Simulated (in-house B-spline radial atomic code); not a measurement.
# Rn⁷⁵⁺: excited configurations

How much energy does it take to promote electrons of Rn⁷⁵⁺ to other shells? Each configuration is solved by itself and compared with the reference.

The numbers are computed with in-house B-spline radial atomic code version 1 (Dirac-Hartree-Fock, average of configuration, Fermi nucleus, basis-set limit), except any that are marked as measured or tabulated.

## 1. Starting point

| Property | Result |
| --- | --- |
| element | radon (Z = 86) |
| charge | +75 |
| electrons | 11 |
| configuration | [Ne] 3s1 |
| Hamiltonian | Dirac-Coulomb |
| nucleus | Fermi, rms radius 5.691 fm |

Outer shells as boxes (Hund's rule):

[Ne] 3s1
```
[Ne] core
3s [↑ ]
```

The boxes draw the filling by Hund's rule, which heavy ions in jj coupling don't follow; these runs average over all states of the configuration.

Input settings:

```ini
Z = 86
electrons = 11.0
configuration = [Ne] 3s1
hamiltonian = dirac
method = hf
spin_polarised = False
nucleus = fermi
rms_radius = 5.6915
mass_number = 222
atomic_mass = 222.017576017
speed_of_light = 137.035999084
```

From the earlier run of the reference: total energy -15916.913927 hartree. Levels, eight at most:

```tsv
orbital	occupation	energy (eV)	<r> (bohr)
1s1/2	2	-106404.8	0.01503
2s1/2	2	-25074.3	0.06160
2p1/2	2	-24450.0	0.05030
2p3/2	4	-21606.5	0.05929
3s1/2	1	-10306.4	0.1495
```

## 2. Run with [He] 2s1 2p6 3s1 4p1

Settings: those of step 1 with these lines changed.

```diff
@@ -2,3 +2,3 @@
 electrons = 11.0
-configuration = [Ne] 3s1
+configuration = [He] 2s1 2p6 3s1 4p1
 hamiltonian = dirac
```

Main fields of the result record, rounded:

```text
{
  "status": "converged",
  "iterations": 15,
  "energy [hartree]": {"total": -15190.7900058, "kinetic": 18743.4058891, "nuclear": -34738.8678446, "coulomb": 946.793381886, "exact_exchange": -142.121432206},
  "breit [hartree]": {"gaunt": 22.4822, "retardation": -1.956522, "frequency_dependence": -0.5998985},
  "qed [hartree]": {"self_energy": 23.01346, "uehling": -5.277818, "wichmann_kroll": 0.2593789},
  "recoil [hartree]": 0.02685938,
  "total_with_corrections [hartree]": -15152.8423368,
  "orbitals [hartree, bohr; first row names the columns]": [
    ["name", "occ", "eps", "<r>"],
    ["1s1/2", 2.0, -3924.6687, 0.015029],
    ["2s1/2", 1.0, -877.19108, 0.057872],
    ["2p1/2", 2.0, -908.27803, 0.050079],
    ["2p3/2", 4.0, -802.7474, 0.05903],
    ["3s1/2", 1.0, -437.16765, 0.152],
    ["4p1/2", 0.33333, -202.72956, 0.26695],
    ["4p3/2", 0.66667, -190.94951, 0.28452]
  ],
  "sum_r [bohr^k]": {"-1": 404.0196, "1": 0.8548672, "2": 0.1421535},
  "energy_minus_base [hartree]": 726.123922,
  "energy_minus_base_with_corrections [hartree]": 723.481364
}
```

It took 0.32 s on 1 thread, shared host.

energy_minus_base is the energy less that of the reference run.

## 3. Run with [He] 2s2 2p5 3s1 7f1

Settings: those of step 2 with these lines changed.

```diff
@@ -2,3 +2,3 @@
 electrons = 11.0
-configuration = [He] 2s1 2p6 3s1 4p1
+configuration = [He] 2s2 2p5 3s1 7f1
 hamiltonian = dirac
```

Results of the run:

```text
{
  "status": "converged",
  "iterations": 7,
  "energy [hartree]": {"total": -15147.7547648, "kinetic": 18880.4243775, "nuclear": -34791.4452222, "coulomb": 908.088444705, "exact_exchange": -144.822364823},
  "breit [hartree]": {"gaunt": 21.77981, "retardation": -1.777597, "frequency_dependence": -0.4722731},
  "qed [hartree]": {"self_energy": 24.4229, "uehling": -5.623582, "wichmann_kroll": 0.2754058},
  "recoil [hartree]": 0.02866656,
  "total_with_corrections [hartree]": -15109.121431,
  "orbitals [hartree, bohr; first row names the columns]": [
    ["name", "occ", "eps", "<r>"],
    ["1s1/2", 2.0, -3929.8384, 0.01502],
    ["2s1/2", 2.0, -933.54432, 0.061366],
    ["2p1/2", 1.6667, -912.96732, 0.050039],
    ["2p3/2", 3.3333, -807.47618, 0.058952],
    ["3s1/2", 1.0, -384.98783, 0.14836],
    ["7f5/2", 0.42857, -59.66727, 0.87488],
    ["7f7/2", 0.57143, -59.43758, 0.87873]
  ],
  "sum_r [bohr^k]": {"-1": 404.6366, "1": 1.458118, "2": 0.9240456},
  "energy_minus_base [hartree]": 769.159163,
  "energy_minus_base_with_corrections [hartree]": 767.20227
}
```

Run time: 0.26 s. Hardware: 1 thread, shared host.

## 4. [He] 2s2 2p5 3s1 6p1

Settings: those of step 3 with these lines changed.

```diff
@@ -2,3 +2,3 @@
 electrons = 11.0
-configuration = [He] 2s2 2p5 3s1 7f1
+configuration = [He] 2s2 2p5 3s1 6p1
 hamiltonian = dirac
```

Results of the run:

```text
{
  "status": "converged",
  "iterations": 7,
  "energy [hartree]": {"total": -15172.85754, "kinetic": 18911.0183076, "nuclear": -34852.4133942, "coulomb": 913.480287949, "exact_exchange": -144.94274136},
  "breit [hartree]": {"gaunt": 21.8402, "retardation": -1.788829, "frequency_dependence": -0.4750641},
  "qed [hartree]": {"self_energy": 24.42988, "uehling": -5.624041, "wichmann_kroll": 0.2754372},
  "recoil [hartree]": 0.02865839,
  "total_with_corrections [hartree]": -15134.1712969,
  "orbitals [hartree, bohr; first row names the columns]": [
    ["name", "occ", "eps", "<r>"],
    ["1s1/2", 2.0, -3929.1787, 0.01502],
    ["2s1/2", 2.0, -933.04386, 0.061371],
    ["2p1/2", 1.6667, -912.44085, 0.050043],
    ["2p3/2", 3.3333, -806.9738, 0.058956],
    ["3s1/2", 1.0, -384.5886, 0.14838],
    ["6p1/2", 0.33333, -86.882665, 0.64167],
    ["6p3/2", 0.66667, -83.516967, 0.66819]
  ],
  "sum_r [bohr^k]": {"-1": 405.3455, "1": 1.240436, "2": 0.5428018},
  "energy_minus_base [hartree]": 744.056387,
  "energy_minus_base_with_corrections [hartree]": 742.152404
}
```

It took 0.25 s on 1 thread, shared host.

Radial density 4πr²n(r) and radial functions P(r) = rR(r):

```tsv
r (bohr)	4πr²n	2p3/2	3s1/2	6p3/2
0.00136	23.94	0.0317	0.6247	0.0069
0.00201	39.39	0.0648	0.7901	0.0141
0.00298	61.55	0.1314	0.9641	0.0285
0.00440	88.36	0.2592	1.1057	0.0561
0.00652	113.2	0.5001	1.1439	0.1074
0.00965	123.2	0.9230	0.9619	0.1955
0.0143	110.5	1.6030	0.4284	0.3300
0.0211	92.70	2.5277	-0.4744	0.4893
0.0313	101.9	3.5043	-1.4689	0.5806
0.0463	119.4	3.9796	-1.7280	0.4004
0.0686	82.69	3.3823	-0.3947	-0.1927
0.101	28.59	1.8995	1.9423	-0.7319
0.150	10.51	0.5604	2.9347	-0.1179
0.222	3.372	0.0660	1.5919	0.9097
0.329	0.4770	0.0019	0.2876	-0.5154
0.487	0.1713	0.0000	0.0118	-0.4897
0.721	2.641	0.0001	0.0001	1.6201
1.07	0.1898	0.0000	0.0000	0.4653
1.58	8.163e-05	0.0000	0.0000	0.0101
2.34	6.432e-11	0.0000	0.0000	0.0000
```

On the record's full grid the radial density has clear maxima near r = 0.0097, 0.046, 0.40, 0.72 bohr.

## 5. Run with [Ne] 4s1

Settings: those of step 4 with these lines changed.

```diff
@@ -2,3 +2,3 @@
 electrons = 11.0
-configuration = [He] 2s2 2p5 3s1 6p1
+configuration = [Ne] 4s1
 hamiltonian = dirac
```

Results of the run:

```text
{
  "status": "converged",
  "iterations": 7,
  "energy [hartree]": {"total": -15743.2719814, "kinetic": 19535.017363, "nuclear": -36147.08987, "coulomb": 1035.00872811, "exact_exchange": -166.208202491},
  "breit [hartree]": {"gaunt": 23.68647, "retardation": -2.011904, "frequency_dependence": -0.5707422},
  "qed [hartree]": {"self_energy": 24.30713, "uehling": -5.572396, "wichmann_kroll": 0.2732527},
  "recoil [hartree]": 0.02856536,
  "total_with_corrections [hartree]": -15703.1316024,
  "orbitals [hartree, bohr; first row names the columns]": [
    ["name", "occ", "eps", "<r>"],
    ["1s1/2", 2.0, -3914.233, 0.015028],
    ["2s1/2", 2.0, -924.39057, 0.061575],
    ["2p1/2", 2.0, -901.77805, 0.050269],
    ["2p3/2", 4.0, -797.14071, 0.059249],
    ["4s1/2", 1.0, -205.10538, 0.27673]
  ],
  "sum_r [bohr^k]": {"-1": 420.399, "1": 0.7674639, "2": 0.1196746},
  "energy_minus_base [hartree]": 173.641946,
  "energy_minus_base_with_corrections [hartree]": 173.192098
}
```

Run time: 0.14 s. Hardware: 1 thread, shared host.

## 6. Run with [He] 2s2 2p5 3s1 5f1

Settings: those of step 5 with these lines changed.

```diff
@@ -2,3 +2,3 @@
 electrons = 11.0
-configuration = [Ne] 4s1
+configuration = [He] 2s2 2p5 3s1 5f1
 hamiltonian = dirac
```

Results of the run:

```text
{
  "status": "converged",
  "iterations": 7,
  "energy [hartree]": {"total": -15205.044579, "kinetic": 18938.6512208, "nuclear": -34921.9876309, "coulomb": 923.16195596, "exact_exchange": -144.870124863},
  "breit [hartree]": {"gaunt": 21.78336, "retardation": -1.778437, "frequency_dependence": -0.4721056},
  "qed [hartree]": {"self_energy": 24.42245, "uehling": -5.623472, "wichmann_kroll": 0.2754006},
  "recoil [hartree]": 0.02880847,
  "total_with_corrections [hartree]": -15166.4085759,
  "orbitals [hartree, bohr; first row names the columns]": [
    ["name", "occ", "eps", "<r>"],
    ["1s1/2", 2.0, -3928.318, 0.01502],
    ["2s1/2", 2.0, -932.03029, 0.061367],
    ["2p1/2", 1.6667, -911.45026, 0.05004],
    ["2p3/2", 3.3333, -805.96235, 0.058954],
    ["3s1/2", 1.0, -383.6052, 0.14841],
    ["5f5/2", 0.42857, -117.18465, 0.40611],
    ["5f7/2", 0.57143, -116.55692, 0.40903]
  ],
  "sum_r [bohr^k]": {"-1": 406.1545, "1": 0.9888749, "2": 0.2431486},
  "energy_minus_base [hartree]": 711.869348,
  "energy_minus_base_with_corrections [hartree]": 709.915125
}
```

Wall time 0.27 s (1 thread, shared host).

## 7. Energies above the reference

| net move | configuration | energy above the reference (eV) | with Breit, QED, recoil (eV) | largest <r> (bohr) |
| --- | --- | --- | --- | --- |
| 3s → 4s | [Ne] 4s1 | 4725.04 | 4712.80 | 0.277 |
| 2p → 5f | [He] 2s2 2p5 3s1 5f1 | 19371.0 | 19317.8 | 0.409 |
| 2s → 4p | [He] 2s1 2p6 3s1 4p1 | 19758.8 | 19686.9 | 0.285 |
| 2p → 6p | [He] 2s2 2p5 3s1 6p1 | 20246.8 | 20195.0 | 0.668 |
| 2p → 7f | [He] 2s2 2p5 3s1 7f1 | 20929.9 | 20876.6 | 0.879 |

Quantum defects of the promoted electron, δ = n − ζ/√(−2ε) with ζ = 76 and ε its orbital energy in hartree:

| promotion | δ |
| --- | --- |
| 3s → 4s | 0.248 |
| 2p → 5f | 0.028 |
| 2s → 4p | 0.150 |
| 2p → 6p | 0.159 |
| 2p → 7f | 0.035 |

The energies run from 4725.04 eV (3s → 4s) to 20929.9 eV (2p → 7f). Koopmans' estimate of the ionisation threshold is 10306.4 eV; 4 configurations exceed it by over 2 % and could autoionise. Of those tabulated, the defect is largest for 4s (0.25) and least for 5f (0.03); at this charge much of the defect is relativistic. Two partly filled shells share a symmetry and can mix in the average, which may lower the energy, for: 2s → 4p; 2p → 6p. These are averages over configurations, without correlation, not spectroscopic levels.
